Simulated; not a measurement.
# N on Ga2Cu (001), part 3 of 3

This session takes Ga2Cu and sets out to compare the adsorption sites of N.

DFT PBEsol, scalar-relativistic, plane waves, PAW. Earlier steps stand in the parts before.

### 4 N put at a hollow over Cu site

input.yaml

```yaml
crystal:
  lattice:
    - [2.8040580217, 0.0, 0.0]
    - [0.0, 2.8040580217, 0.0]
    - [0.0, 0.0, 27.9959422133]
  atoms:
    - { symbol: Ga, position: [0.5, 0.5, 0.3036154289] }
    - { symbol: Cu, position: [0.0, 0.0, 0.3617198599] }
    - { symbol: Ga, position: [0.5, 0.5, 0.4198242909] }
    - { symbol: Ga, position: [0.5, 0.5, 0.5104647315] }
    - { symbol: Cu, position: [0.0, 0.0, 0.5671241467] }
    - { symbol: Ga, position: [0.5, 0.5, 0.6326818554] }
    - { symbol: "N", position: [0.0, 0.0, 0.6398257478] }
basis:
  ecutwfc: 420
kpoints:
  mp_grid: { grid: [10, 10, 1] }
hamiltonian:
  xc: pbesol
scf:
  occupations: { method: gaussian, width: 0.1 }
output:
  forces: true
  eigenvalues: true
relax:
  adjacent_minimum: "off"
  f_tol: 0.03
  max_steps: 70
  constraints: [{ sites: [0, 1, 2] }]
efield:
  axis: 3
  dipole_correction: true
```

Standard output:

```text
[... 91 lines left out ...]
SCF 5 converged in 8 iterations: F = -28528.043069 eV  dr2 = 4.56e-8
relax step   5: F+E_penalty+E_count = -28528.04306905 eV  Δ(F+E_penalty+E_count) = -6.219e-4 eV  max|allowed force component| = 1.203e-2 eV/Å  Δτ_max = 0.0203 Å  (8 SCF iters, accepted)
SCF converged after 8 iterations
Free energy (F): -28528.043069 eV
Harris-Foulkes:  -28528.043069 eV  (|F-HF|=4.43e-8)
Internal energy: -28528.032957 eV  (E = F + TS)
E sigma→0 (E₀):  -28528.038013 eV
Entropy (-TS):   -0.010112 eV (-1.445 meV/atom)
Fermi energy:    3.288719 eV
Dipole field:    D = 0.051061 V/Å  (p = 0.062115 e·Å, saw-weighted, corrected)
Work function:   Φ+ = 3.3177 eV   Φ− = 4.7472 eV
Levels:          The Fermi level and band energies are counted from a zero that moves with the ramp; work functions are not
--- Per-component energies (eV) ---
  E_band       = -1771.499722
  E_kinetic    = 1196.448249
  E_local      = -187120.523384  (includes V_loc(G=0)·N_el)
  E_nonlocal   = 2533.740544
  E_hartree    = 92361.369981
  E_xc         = -513.399046
  E_vxc        = -541.393445  (∫ρ·V_xc dr)
  E_paw        = -11172.498454  (= ΣΔE_a)
  E_vpaw       = -2562.161454  (= ΣTr[D̂ρ^β])
  E_aug_tail   = 0.000122  (compensation charges beyond the density's cutoff)
  E_efield     = 0.001586  (sawtooth field / dipole correction)
  E_vefield    = -0.341576  (∫n·V_field dr)
  E_ewald      = 74182.935032
  E_core_change = 3.892414  (= ΣΔE_core)
  E_smearing   = -0.010112  (= −TS)
  E_closure    = 0.000000  (closes the sum)
  Σ components = -28528.043069   (vs F -28528.043069, Δ=0.00e0)
--- Forces (eV/Å), atoms counted from 1 ---
  atom   1  Ga    -0.00000000     0.00000000    -0.52902123
  atom   2  Cu    -0.00000000     0.00000000     0.56375964
  atom   3  Ga    -0.00000000     0.00000000    -0.03181918
  atom   4  Ga    -0.00000000     0.00000000     0.00069474
  atom   5  Cu     0.00000000     0.00000000    -0.00810620
  atom   6  Ga    -0.00000000     0.00000000    -0.00744826
  atom   7  N     -0.00000000     0.00000000     0.01202577
  max |Σ_I F_I| component: 8.53e-5 eV/Å
--- Band table (eV; the first three rows and the last of 21) ---
  k-point 0: bands = ["-109.8291", "-109.6616", "-67.3625", "-67.3405", "-67.3405", "-67.1942", "-67.1779", "-67.1779", "-14.8025", "-12.1339", "-11.8888", "-11.8840", "-11.8840", "-11.8815", "-11.8486", "-11.7913", "-11.7493", "-11.6706", "-11.5835", "-11.5835", "-11.5647", "-11.5173", "-11.4726", "-11.4726", "-11.4714", "-11.4537", "-11.4313", "-11.4313", "-11.3887", "-8.0209", "-7.0959", "-5.4305", "-3.3246", "-2.0134", "-1.1631", "-1.0343", "-0.8622", "-0.4388", "-0.4388", "-0.1531", "-0.1531", "0.1881", "0.3656", "0.4625", "0.7044", "0.7044", "2.1469", "3.3210", "5.9348", "6.2872", "7.2726", "7.7408", "8.2901", "9.3023", "9.4166", "10.2653", "10.2653"]
[... 3 lines left out ...]
--- Relaxed structure (5 steps of the walk, 5 accepted, 0 SCFs on fresh bases) ---
  F+E_penalty+E_count = -28528.04306905 eV   max|allowed force component| = 1.203e-2 eV/Å
  atoms:
    - { symbol: Ga, position: [0.5, 0.5, 0.30361542889999993] }
    - { symbol: Cu, position: [0.0, 0.0, 0.3617198599] }
    - { symbol: Ga, position: [0.5, 0.5, 0.4198242909] }
    - { symbol: Ga, position: [0.5, 0.5, 0.5083237352657218] }
    - { symbol: Cu, position: [4.1210201703735364e-34, 0.0, 0.5634599015126918] }
    - { symbol: Ga, position: [0.5, 0.5, 0.6362755635291638] }
    - { symbol: N, position: [6.095675668677522e-34, 0.0, 0.6383399768855442] }
```

Wall time 2.4 min (1 thread of an x86-64 CPU, shared host); peak memory 0.6 GiB.

Over 5 steps the energy fell by 0.076 eV, and no atom moved more than 0.10 Å.

From the log: work function 3.32 eV (top face), 4.75 eV (bottom face); dipole along +c 0.062 e·Å per cell.

### 5 N: energies by site

E_ads = E(slab + N) − E(slab) − E(free N), negative where bound. The free N was computed alone in a box, spin-polarised where it has unpaired electrons: -373.034 eV. Places are fractions of a and b; there is one adsorbate per 7.9 Å². Heights count from the highest slab atom, and bonded means within 1.25 times the sum of covalent radii.

| start | ends at | E_ads (eV) | height (Å) | shortest contact (Å) | Δφ, top (eV) | Δ dipole (e·Å) |
| --- | --- | --- | --- | --- | --- | --- |
| top (Ga) at (0.50, 0.50) | (0.50, 0.50), 1 bonded | -1.79 | 1.85 | N–Ga 1.85 | +3.65 | -0.161 |
| bridge (Ga-Ga) at (0.00, 0.50) | (0.00, 0.50), 2 bonded | -2.92 | 1.16 | N–Ga 1.82 | +3.10 | -0.137 |
| hollow over Cu at (0.00, 0.00) | (0.00, 0.00), 5 bonded | -5.15 | 0.06 | N–Ga 1.98 | -1.43 | +0.061 |

### 6 Outcome

What follows sums up all 3 parts.

| quantity | value |
| --- | --- |
| N: lowest end | E_ads -5.15 eV, from the hollow over Cu start, 5 bonded, 0.06 Å high |

What this shows: The strongest binding of N is 5.15 eV, a strong chemical bond when counted from the free atom, not from the element's molecule or solid; the ends span 3.36 eV. It lowers the work function by 1.43 eV, as a dipole layer with its positive end outwards does. The slab runs have no spin polarisation, while the free adsorbate has its spin; a moment that survived on the surface would lower E_ads. A start on a symmetric site keeps its symmetry, so an end may be a saddle point and not a minimum. Spin polarisation is off in the runs that give these values; a magnetic solution could lie lower.
